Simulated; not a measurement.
# MnHg (P4/mmm): which electronic and magnetic state is lowest

Which start takes MnHg (P4/mmm) lowest in energy?

Method: DFT PBE, scalar-relativistic, plane waves, PAW.

1 further run of the same task is left out (it didn't finish). Runs told in other sessions of the task aren't counted.

## (1) Starting point

The structure is tetragonal, space group P4/mmm (No. 123). Conventional cell: a = 3.288 Å, b = 3.288 Å, c = 3.313 Å, α = 90.00°, β = 90.00°, γ = 90.00°. Mn (site symmetry 4/mmm) is surrounded by 8 Hg at 2.85 Å. Hg (site symmetry 4/mmm) has 8 Mn at 2.85 Å in its first shell of neighbours.

As a file:

```xyz
2
Lattice="3.2880 0.0000 0.0000 0.0000 3.2880 0.0000 0.0000 0.0000 3.3130" Properties=species:S:1:pos:R:3 pbc="T T T"
Mn    1.6440    1.6440    1.6565
Hg    0.0000    0.0000    0.0000
```

The cell is the deposited one, not relaxed. At PBE, an earlier run found 1.55 GPa for this cell of 17.908 Å³/atom (10×10×10 mesh), metallic, spin moments in the atoms' spheres Mn 3.83 μB.

## (2) No spin polarisation

The input, input.yaml:

```yaml
crystal:
  lattice:
    - [3.2880013014, 0.0, 0.0]
    - [0.0, 3.2880013014, 0.0]
    - [0.0, 0.0, 3.3130013113]
  atoms:
    - { symbol: Mn, position: [0.5, 0.5, 0.5] }
    - { symbol: Hg, position: [0.0, 0.0, 0.0] }
basis:
  ecutwfc: 420
  ecutrho_ratio: 4
kpoints:
  mp_grid: { grid: [10, 10, 10] }
hamiltonian:
  xc: pbe
scf:
  occupations: { method: gaussian, width: 0.05 }
output:
  forces: true
  stress: true
  eigenvalues: true
```

The run is started by

```bash
dft run input.yaml --threads 4 --pin off --max-ram 9216MiB --backend cpu --events-out ev --progress --plain --runs-dir out
```

Standard output (excerpt; [...] marks lines left out):

```text
Warning: RAYON_NUM_THREADS=4 ignored (pool sized by the plan → 4); use --threads N
[...]
Pseudopotentials: kind: paw
Pseudopotential: Mn, paw, valence charge 15, recommended cutoff 420 eV (normal), Mn.paw
Pseudopotential: Hg, paw, valence charge 20, recommended cutoff 420 eV (normal), Hg.paw
Functional definition: PBE
[...]
Crystal: 2 atoms, lattice volume = 35.817 Å³
Basis set: ecut = 420 eV, 739 PW (Γ), exchange–correlation on 48×48×48 points (8 copies of the dense FFT grid, shifted against one another)
Bands: 22, of which v1, the nominal top of the filled ones, is band 18 counted from 1 (17 counted from 0)
Symmetry: 16 space group operations
Space group: P4/mmm (ITA 123), of the structure as read, at distance tolerance 3.3e-5 Å
k-points: 126 of 1000
[...]
SCF iter   1: F=—  HF=-17710.204566 eV  |F-HF|=—  |Δ(HF+E_count)|=         —  Δρ=5.47e-3  dr2=7.89e-3  ethr=1.77e-3  ⟨swp⟩=5.1  Hψ=10291  notcnv=0
[...]
SCF iter   6: F=-17710.204626 eV  HF=-17710.204626 eV  |F-HF|=9.59e-9  |Δ(HF+E_count)|=   1.39e-7  Δρ=1.37e-5  dr2=5.00e-8  ethr=2.86e-10  ⟨swp⟩=5.3  Hψ=11305  notcnv=0
[...]
SCF converged after 6 iterations
Free energy (F): -17710.204626 eV
[...]
E sigma→0 (E₀):  -17710.202296 eV
Entropy (-TS):   -0.004661 eV (-2.331 meV/atom)
Fermi energy:    15.845563 eV
[...]
--- Forces (eV/Å), atoms counted from 1 ---
  atom   1  Mn    -0.00000000    -0.00000000     0.00000000
  atom   2  Hg     0.00000000    -0.00000000     0.00000000
[...]
--- Stress (GPa, compression-positive) ---
      -14.112160       0.000000       0.000000
        0.000000     -14.112160       0.000000
        0.000000       0.000000     -14.231845
  P = ⅓ Tr σ = -14.1521 GPa (-141.521 kbar)
--- Band table (eV; the first three rows and the last of 126) ---
  k-point 0: bands = ["-99.2164", "-63.0312", "-47.6278", "-47.6274", "-47.6274", "-31.7963", "-31.7944", "-31.7944", "6.8817", "8.0554", "8.0694", "9.2431", "9.2431", "9.2604", "15.0960", "15.1133", "16.0999", "16.0999", "16.1056", "21.4700", "21.6844", "21.6844"]
[...]
```

Wall time 1.2 s (4 threads of Arm Neoverse V1, shared host); peak memory 0.33 GiB.

In short: volume 17.908 Å³/atom, pressure -14.15 GPa, metallic.

## (3) Antiferromagnetic, doubled cell, propagation vector (0, 0, 1/2)

The input, input.yaml:

```yaml
crystal:
  lattice:
    - [3.2880013014, 0.0, 0.0]
    - [0.0, 3.2880013014, 0.0]
    - [0.0, 0.0, 6.6260026226]
  atoms:
    - { symbol: Mn, position: [0.5, 0.5, 0.25], spin: 3.5 }
    - { symbol: Hg, position: [0.0, 0.0, 0.0] }
    - { symbol: Mn, position: [0.5, 0.5, 0.75], spin: -3.5 }
    - { symbol: Hg, position: [0.0, 0.0, 0.5] }
basis:
  ecutwfc: 420
  ecutrho_ratio: 4
kpoints:
  mp_grid: { grid: [10, 10, 5] }
hamiltonian:
  xc: pbe
scf:
  occupations: { method: gaussian, width: 0.05 }
output:
  forces: true
  stress: true
  eigenvalues: true
  populations: true
  write_density: true
  write_potential: true
  elf: true
  volumetric_format: npy
magnetization:
  spin_polarized: true
```

The run is started by

```bash
dft run input.yaml --threads 4 --pin off --max-ram 9216MiB --backend cpu --events-out ev --progress --plain --runs-dir out
```

Standard output:

```text
Warning: RAYON_NUM_THREADS=4 ignored (pool sized by the plan → 4); use --threads N
Engine: dft, aarch64-unknown-linux-gnu
[... 4 set-up lines as earlier in the session ...]
  parameter kappa = 0.804
  parameter beta = 0.06672455060314922
  exchange = pbe_x(kappa = kappa, mu = beta*pi^2/3)
  correlation = pbe_c(beta = beta)
Crystal: 4 atoms, lattice volume = 71.633 Å³
Basis set: ecut = 420 eV, 1447 PW (Γ), exchange–correlation on 48×48×90 points (8 copies of the dense FFT grid, shifted against one another)
Bands: 47, of which v1, the nominal top of the filled ones, is band 35 counted from 1 (34 counted from 0)
[... 1 set-up line as earlier in the session ...]
Space group: P4/mmm (ITA 123), of the structure as read, at distance tolerance 4.2e-5 Å
Magnetic group: BNS 123.348 (UNI 1008), of the structure as read, at distance tolerance 4.2e-5 Å
k-points: 63 of 500
Non-local potential: Mn, projectors of the file, l = 0: 3, l = 1: 2, l = 2: 3, l = 3: 1
Non-local potential: Hg, projectors of the file, l = 0: 3, l = 1: 2, l = 2: 2, l = 3: 1
PAW form: soft (Blöchl's): semilocal exchange-correlation on the pseudo side does not see the compensation charge
PAW one-centre angular grid: Mn, 590 points (default); XC on 64 Gauss nodes
PAW one-centre angular grid: Hg, 590 points (default); XC on 64 Gauss nodes
Initial density: superposition of atomic densities (chi_scale 0.1, normalization cell)
Starting moments: Σ|m| = 7 μB on 2 of 4 sites
Starting magnetic order: antiferromagnet; a translation exchanges its spin sublattices: spin-degenerate at every k-point
Initial wavefunctions: pseudopotential atomic-orbital guess
Functional: x = pbe(κ = 0.804, μ = 0.2195149727645171), c = pbe(β = 0.06672455060314922)
the translation (0, 0, 0.5) carries every atom to within crystal.symmetry.tolerance of an atom of its element with the starting moment reversed, but both spin channels are solved: the dense FFT box has an odd point count along it
SCF iter   1: F=—  HF=-35422.834329 eV  |F-HF|=—  |Δ(HF+E_count)|=         —  Δρ=4.95e-2 (↑4.95e-2 ↓4.95e-2)  dr2=3.80e0  dr2_m=9.98e-1  M=-0.000 μB ∫|m|=8.105 μB  β_m=0.30  ethr=3.10e-3  ⟨swp⟩=4.6  Hψ=19031  notcnv=0  defer=54
Mixer restart at iter 1: flushing history
preconditioner: auto → Kerker (q_TF=auto, 2.718 Å⁻¹)  [metal: Δε(μ)=0.011 eV  Ē_g=9.392 eV  σ=0.050 eV  W_gap=0.13  n_scr=28 (ndim 8)  ℏωp=27.0 eV  f_vac=0.000  D(μ)=4.93/eV (n_scr^D=54)]
spin=Collinear: Kerker preconditioning applied to the charge; magnetization (m = ρ↑ − ρ↓) channel mixes plain (no charge-response kernel on spin).
SCF iter   2: F=—  HF=-35423.109163 eV  |F-HF|=—  |Δ(HF+E_count)|=   2.75e-1  Δρ=3.24e-2 (↑3.24e-2 ↓3.24e-2)  dr2=1.83e0  dr2_m=4.28e-1  M=0.000 μB ∫|m|=8.105 μB  β_m=0.58  ethr=3.10e-3  ⟨swp⟩=2.0  Hψ=7674  notcnv=0  defer=724
SCF iter   3: F=—  HF=-35423.301431 eV  |F-HF|=—  |Δ(HF+E_count)|=   1.92e-1  Δρ=6.67e-3 (↑6.67e-3 ↓6.67e-3)  dr2=1.73e-1  dr2_m=4.14e-3  M=-0.000 μB ∫|m|=8.143 μB  β_m=0.71  ethr=2.62e-3  ⟨swp⟩=2.1  Hψ=9003  notcnv=0  defer=718
SCF iter   4: F=—  HF=-35423.263337 eV  |F-HF|=—  |Δ(HF+E_count)|=   3.81e-2  Δρ=5.13e-3 (↑5.13e-3 ↓5.12e-3)  dr2=3.03e-2  dr2_m=2.60e-3  M=0.000 μB ∫|m|=8.177 μB  β_m=0.68  ethr=2.47e-4  ⟨swp⟩=2.7  Hψ=8802  notcnv=0  defer=652
SCF iter   5: F=—  HF=-35423.267391 eV  |F-HF|=—  |Δ(HF+E_count)|=   4.05e-3  Δρ=2.12e-3 (↑2.12e-3 ↓2.12e-3)  dr2=6.73e-3  dr2_m=4.28e-4  M=-0.000 μB ∫|m|=8.220 μB  β_m=0.84  ethr=4.32e-5  ⟨swp⟩=2.1  Hψ=9941  notcnv=0  defer=652
SCF iter   6: F=—  HF=-35423.273017 eV  |F-HF|=—  |Δ(HF+E_count)|=   5.63e-3  Δρ=9.95e-4 (↑9.86e-4 ↓9.95e-4)  dr2=1.50e-3  dr2_m=2.45e-4  M=0.000 μB ∫|m|=8.250 μB  β_m=0.92  ethr=9.61e-6  ⟨swp⟩=2.0  Hψ=7965  notcnv=0  defer=652
SCF iter   7: F=—  HF=-35423.273420 eV  |F-HF|=—  |Δ(HF+E_count)|=   4.02e-4  Δρ=2.81e-4 (↑2.81e-4 ↓2.48e-4)  dr2=6.92e-5  dr2_m=1.93e-5  M=-0.000 μB ∫|m|=8.262 μB  β_m=0.96  ethr=2.14e-6  ⟨swp⟩=2.1  Hψ=9231  notcnv=0  defer=652
SCF iter   8: F=—  HF=-35423.273454 eV  |F-HF|=—  |Δ(HF+E_count)|=   3.45e-5  Δρ=1.50e-4 (↑1.50e-4 ↓8.94e-5)  dr2=3.24e-5  dr2_m=1.04e-6  M=0.000 μB ∫|m|=8.265 μB  β_m=0.92  ethr=9.89e-8  ⟨swp⟩=2.0  Hψ=10220  notcnv=0  defer=652
SCF iter   9: F=—  HF=-35423.273453 eV  |F-HF|=—  |Δ(HF+E_count)|=   1.11e-6  Δρ=9.29e-5 (↑5.16e-5 ↓9.29e-5)  dr2=1.12e-5  dr2_m=4.67e-7  M=-0.000 μB ∫|m|=8.265 μB  β_m=0.80  ethr=4.63e-8  ⟨swp⟩=2.0  Hψ=9026  notcnv=0  defer=652
SCF iter  10: F=—  HF=-35423.273451 eV  |F-HF|=—  |Δ(HF+E_count)|=   2.23e-6  Δρ=1.40e-5 (↑1.40e-5 ↓1.29e-5)  dr2=6.68e-7  dr2_m=1.25e-8  M=0.000 μB ∫|m|=8.265 μB  β_m=0.90  ethr=1.60e-8  ⟨swp⟩=2.0  Hψ=8895  notcnv=0  defer=652
SCF iter  11: F=—  HF=-35423.273451 eV  |F-HF|=—  |Δ(HF+E_count)|=   9.83e-8  Δρ=6.70e-6 (↑3.93e-6 ↓6.70e-6)  dr2=6.65e-8  dr2_m=4.11e-9  M=0.000 μB ∫|m|=8.265 μB  β_m=0.95  ethr=9.55e-10  ⟨swp⟩=2.0  Hψ=8253  notcnv=0  defer=652
SCF iter  12: F=-35423.273451 eV  HF=-35423.273451 eV  |F-HF|=2.36e-8  |Δ(HF+E_count)|=   4.19e-9  Δρ=3.23e-6 (↑2.23e-6 ↓3.23e-6)  dr2=2.71e-8  dr2_m=1.21e-9  M=-0.000 μB ∫|m|=8.265 μB  ethr=9.50e-11  ⟨swp⟩=11.6  Hψ=40503  notcnv=0
SCF 1 converged in 12 iterations: F = -35423.273451 eV  dr2 = 2.71e-8
SCF converged after 12 iterations
Magnetization: -0.0001 μB (35.0000 up, 35.0000 down)
Absolute magnetization: 8.2771 μB (∫|ρ↑−ρ↓|, with the PAW one-centre terms)
Spin contamination: 4.0654 ħ² per cell (⟨S²⟩ above its minimum at these occupations)
Per-site moments (μB) at R_I (Å): [(3.862085159129814, 1.1775752094861949), (-1.1970849849932854e-6, 1.1775752094861947), (-3.862122017583888, 1.1775752094861947), (-1.19708498533743e-6, 1.1775752094861949)]
Free energy (F): -35423.273451 eV
Harris-Foulkes:  -35423.273451 eV  (|F-HF|=2.36e-8)
Internal energy: -35423.269029 eV  (E = F + TS)
E sigma→0 (E₀):  -35423.271240 eV
Entropy (-TS):   -0.004422 eV (-1.105 meV/atom)
Fermi energy:    16.667938 eV
--- Per-component energies (eV) ---
  E_band       = -1170.223561
  E_kinetic    = 1810.399799
  E_local      = -8408.953424  (includes V_loc(G=0)·N_el)
  E_nonlocal   = 640.019485
  E_hartree    = 3547.071293
  E_xc         = -666.500943
  E_vxc        = -813.459448  (∫ρ·V_xc dr)
  E_paw        = -22496.865087  (= ΣΔE_a)
  E_vpaw       = -1492.372996  (= ΣTr[D̂ρ^β])
  E_aug_tail   = 0.001867  (compensation charges beyond the density's cutoff)
  E_ewald      = -9848.442018
  E_smearing   = -0.004422  (= −TS)
  E_closure    = -0.000000  (closes the sum)
  Σ components = -35423.273451   (vs F -35423.273451, Δ=0.00e0)
--- Forces (eV/Å), atoms counted from 1 ---
  atom   1  Mn     0.00000000    -0.00000000     0.00000000
  atom   2  Hg     0.00000000     0.00000000     0.00001569
  atom   3  Mn     0.00000000     0.00000000     0.00000000
  atom   4  Hg    -0.00000000     0.00000000    -0.00001569
  max |Σ_I F_I| component: 1.89e-28 eV/Å
--- Stress (GPa, compression-positive) ---
        1.655727       0.000000       0.000000
        0.000000       1.655727       0.000000
        0.000000       0.000000       1.169505
  P = ⅓ Tr σ = 1.4937 GPa (14.937 kbar)
--- Band table (eV; the first three rows and the last of 126) ---
  k-point 0 ↑: bands = ["-98.9519", "-98.9517", "-64.7966", "-60.7116", "-47.3809", "-47.3685", "-47.3650", "-47.3650", "-47.3640", "-47.3640", "-33.5592", "-33.5592", "-33.5231", "-29.5454", "-29.5306", "-29.5306", "6.9257", "8.2545", "8.2651", "8.3475", "8.5201", "9.1285", "9.1285", "9.4594", "9.4594", "9.4832", "9.6123", "11.5278", "11.5993", "13.4049", "14.1460", "14.1460", "14.2585", "14.4068", "16.7049", "17.5578", "17.5578", "17.8735", "17.9661", "21.4944", "21.7052", "21.7052", "25.8923", "27.0163", "27.0163", "27.7610", "27.8185"]
  k-point 1 ↑: bands = ["-98.9519", "-98.9517", "-64.7966", "-60.7116", "-47.3798", "-47.3697", "-47.3649", "-47.3649", "-47.3641", "-47.3641", "-33.5592", "-33.5592", "-33.5231", "-29.5454", "-29.5306", "-29.5306", "7.0789", "8.2613", "8.2778", "8.3394", "8.4940", "9.1589", "9.1589", "9.4269", "9.4269", "9.4945", "9.6003", "10.1912", "12.9750", "13.4107", "14.1495", "14.1495", "14.4083", "14.4715", "16.7028", "17.5005", "17.5005", "17.8117", "17.9653", "20.4714", "22.0416", "22.0416", "25.7938", "25.7938", "26.4970", "27.4290", "27.8192"]
  k-point 2 ↑: bands = ["-98.9518", "-98.9518", "-64.7966", "-60.7116", "-47.3766", "-47.3728", "-47.3647", "-47.3647", "-47.3644", "-47.3644", "-33.5592", "-33.5592", "-33.5231", "-29.5454", "-29.5306", "-29.5306", "7.4827", "7.9887", "8.3377", "8.4295", "8.5871", "9.1639", "9.2391", "9.2391", "9.3433", "9.3433", "9.5227", "9.5710", "13.4200", "13.6202", "14.1553", "14.1553", "14.4106", "15.5015", "16.6994", "17.4142", "17.4142", "17.4620", "17.9640", "19.0248", "22.9456", "22.9456", "24.2603", "24.2603", "26.7770", "27.2867", "27.8204"]
  k-point 62 ↓: bands = ["-98.9513", "-98.9513", "-64.7945", "-60.7092", "-47.3777", "-47.3777", "-47.3773", "-47.3773", "-47.3746", "-47.3707", "-33.5755", "-33.5755", "-33.5201", "-29.5503", "-29.5503", "-29.5417", "8.2024", "8.3240", "8.6233", "8.6233", "8.7874", "8.7874", "8.9948", "9.4922", "10.0993", "10.1072", "12.3891", "13.2944", "13.2944", "13.6359", "14.2281", "14.5757", "14.9675", "14.9675", "17.1812", "17.4997", "17.4997", "17.7122", "18.5040", "19.1163", "19.1384", "19.1384", "19.9062", "21.2433", "23.2376", "24.6610", "24.8766"]
--- Löwdin populations: 4 sites ---
  site symbol       q [e]    m [muB]
     0     Mn     14.8444     4.0304
     1     Hg     19.3535     0.0000
     2     Mn     14.8444    -4.0304
     3     Hg     19.3535     0.0000
  spilling = 0.022917 (of n_electrons = 70.000000)
```

Run time: 11 s. Hardware: 4 threads of Arm Neoverse V1, shared host; peak memory 0.59 GiB.

Result: volume 17.908 Å³/atom, pressure 1.49 GPa, no gap, spin moments in the atoms' spheres Mn 3.86, -3.86 μB.

Spin moments on the atoms, as numbers (without spin–orbit coupling a common turn of all moments is arbitrary):

| atom | x (μB) | y (μB) | z (μB) |
| --- | --- | --- | --- |
| Mn1 | 0.00 | 0.00 | 3.86 |
| Mn3 | 0.00 | 0.00 | -3.86 |

Density in a lattice plane of the grid's cell (edges 3.29 and 6.63 Å, at 0.000 of the third edge), which holds Hg.

Values in e/Å³, 12 rows by 6 columns:
```
 6.98  2.70  0.35  0.16  0.35  2.70
 0.57  0.35  0.17  0.13  0.17  0.35
 0.17  0.15  0.13  0.12  0.13  0.15
 0.57  0.35  0.17  0.13  0.17  0.35
 6.98  2.70  0.35  0.16  0.35  2.70
17.42  7.07  0.58  0.18  0.58  7.07
 6.98  2.70  0.35  0.16  0.35  2.70
 0.57  0.35  0.17  0.13  0.17  0.35
 0.17  0.15  0.13  0.12  0.13  0.15
 0.57  0.35  0.17  0.13  0.17  0.35
 6.98  2.70  0.35  0.16  0.35  2.70
17.42  7.07  0.58  0.18  0.58  7.07
```
Columns run along the first of these edges and rows up along the second, over one cell in 6 and 12 even steps from the bottom left corner. Atoms in the plane (fractional): Hg at (0.00, 0.00), Hg at (0.00, 0.50).

ELF in the same plane.

Ten even steps from '0' (0.20) to '9' (0.79):
```
764310001346
543211011234
221111011112
000110001100
000000000000
000110001100
221111011112
543211011234
764310001346
975410001457
764310001346
543211011234
221111011112
000110001100
000000000000
000110001100
221111011112
543211011234
764310001346
975410001457
```
Columns run along the first of these edges and rows up along the second, over one cell in 12 and 20 even steps from the bottom left corner. Atoms in the plane (fractional): Hg at (0.00, 0.00), Hg at (0.00, 0.50).

Both are smooth fields of the valence electrons: close to the nuclei they are not physical.

Spin density (up less down) in a lattice plane of the grid's cell (edges 3.29 and 6.63 Å, at 0.000 of the third edge), which holds Hg.

Ten even steps from ' ' (-0.03 e/Å³) to '@' (0.03 e/Å³):
```
@@**++****++++++****++**
++++####**++++++**####++
****##**++======++**##**
##****++==--::--==++****
##****++--::..::--++****
##****++==--::--==++****
****##**++======++**##**
++++####**++++++**####++
@@**++****++++++****++**
==========++++++========
  --==----======----==--
====::::--======--::::==
----::--==++++++==--::--
::----==++**##**++==----
::----==**##%%##**==----
::----==++**##**++==----
----::--==++++++==--::--
====::::--======--::::==
  --==----======----==--
==========++++++========
```
Columns run along the first of these edges and rows up along the second, over one cell in 12 and 20 even steps from the bottom left corner. Atoms in the plane (fractional): Hg at (0.00, 0.00), Hg at (0.00, 0.50).

ELF in the plane through atom 1 (Mn) and two of its nearest Hg neighbours, 7.2 Å on a side, that atom in the middle and its first bond to the right.

Ten even steps from '0' (0.14) to '9' (0.88):
```
1100000000111223221110000
1100366400112345442110036
2102699730123467643210269
2101588620122456543210158
1100133100112334432110013
0111000001111222211011100
1112211111000011110111221
2333321110011100111233332
3455432100367630012345543
4577542200589850022457754
3455432100367630012345543
2333321110011100111233332
1221110111100001111122111
0011101122221111000001110
3100112344332110013310011
8510123456542210268851012
9620123467643210379962012
6300112445432110046630011
0000111223221110000000011
```
Atoms in the plane (Å from the middle): Mn (-1.9, 2.7), Mn (0.0, 0.0), Mn (1.9, -2.7), Hg (0.9, 2.7), Hg (2.9, 0.0), Hg (-2.9, 0.0), Hg (-0.9, -2.7).

## (4) Antiferromagnetic, doubled cell, propagation vector (0, 1/2, 0)

The input, input.yaml:

```yaml
crystal:
  lattice:
    - [3.2880013014, 0.0, 0.0]
    - [0.0, 6.5760026028, 0.0]
    - [0.0, 0.0, 3.3130013113]
  atoms:
    - { symbol: Mn, position: [0.5, 0.25, 0.5], spin: 3.5 }
    - { symbol: Hg, position: [0.0, 0.0, 0.0] }
    - { symbol: Mn, position: [0.5, 0.75, 0.5], spin: -3.5 }
    - { symbol: Hg, position: [0.0, 0.5, 0.0] }
basis:
  ecutwfc: 420
  ecutrho_ratio: 4
kpoints:
  mp_grid: { grid: [10, 5, 10] }
hamiltonian:
  xc: pbe
scf:
  occupations: { method: gaussian, width: 0.05 }
output:
  forces: true
  stress: true
  eigenvalues: true
  populations: true
magnetization:
  spin_polarized: true
```

The run is started by

```bash
dft run input.yaml --threads 4 --pin off --max-ram 9216MiB --backend cpu --events-out ev --progress --plain --runs-dir out
```

Standard output (excerpt; [...] marks lines left out):

```text
Warning: RAYON_NUM_THREADS=4 ignored (pool sized by the plan → 4); use --threads N
[...]
[... 4 set-up lines as earlier in the session ...]
[...]
Crystal: 4 atoms, lattice volume = 71.633 Å³
Basis set: ecut = 420 eV, 1437 PW (Γ), exchange–correlation on 48×90×48 points (8 copies of the dense FFT grid, shifted against one another)
Bands: 47, of which v1, the nominal top of the filled ones, is band 35 counted from 1 (34 counted from 0)
Symmetry: 8 space group operations
Space group: Pmmm (ITA 47), of the structure as read, at distance tolerance 4.2e-5 Å
Magnetic group: BNS 47.254 (UNI 352), of the structure as read, at distance tolerance 4.2e-5 Å
k-points: 108 of 500
[...]
Starting moments: Σ|m| = 7 μB on 2 of 4 sites
Starting magnetic order: antiferromagnet; a translation exchanges its spin sublattices: spin-degenerate at every k-point
[...]
WARN: an SCF from ferromagnetic starting moments (-3.85, 0.00, -3.85, 0.00 Bohr magnetons, atom by atom) was not made, by what the run has read of turns of its moments that order reads lower: the deck asks for what bars it, or types moments that do (magnetization.spin_polarized, in the [...]
Per-site moments (μB) at R_I (Å): [(3.860320070424316, 1.1775752094861949), (1.096599905773772e-6, 1.1775752094861949), (-3.8602841973052295, 1.1775752094861949), (1.096599906281223e-6, 1.1775752094861949)]
Free energy (F): -35423.274880 eV
[...]
E sigma→0 (E₀):  -35423.272427 eV
Entropy (-TS):   -0.004906 eV (-1.227 meV/atom)
Fermi energy:    16.676723 eV
[...]
--- Forces (eV/Å), atoms counted from 1 ---
  atom   1  Mn     0.00000000     0.00000000     0.00000000
  atom   2  Hg     0.00000000    -0.00001522     0.00000000
  atom   3  Mn    -0.00000000     0.00000000     0.00000000
  atom   4  Hg     0.00000000     0.00001522     0.00000000
[...]
--- Stress (GPa, compression-positive) ---
        1.635034       0.000000       0.000000
        0.000000       1.206108       0.000000
        0.000000       0.000000       1.575661
  P = ⅓ Tr σ = 1.4723 GPa (14.723 kbar)
--- Band table (eV; the first three rows and the last of 216) ---
[...]
--- Löwdin populations: 4 sites ---
  site symbol       q [e]    m [muB]
     0     Mn     14.8447     4.0277
     1     Hg     19.3541    -0.0000
     2     Mn     14.8447    -4.0277
     3     Hg     19.3541    -0.0000
  spilling = 0.022892 (of n_electrons = 70.000000)
```

Caution: the run may have ended on a state that is not the lowest.

Wall time 17 s (4 threads of Arm Neoverse V1, shared host); peak memory 0.71 GiB.

In short: volume 17.908 Å³/atom, pressure 1.47 GPa, a metal on this mesh, spin moments in the atoms' spheres Mn 3.86, -3.86 μB.

Spin moments on the atoms, as numbers (without spin–orbit coupling a common turn of all moments is arbitrary):

```
atom  x (μB)  y (μB)  z (μB)
 Mn1    0.00    0.00    3.86
 Mn3    0.00    0.00   -3.86
```

(Continued in part 2 of 2.)
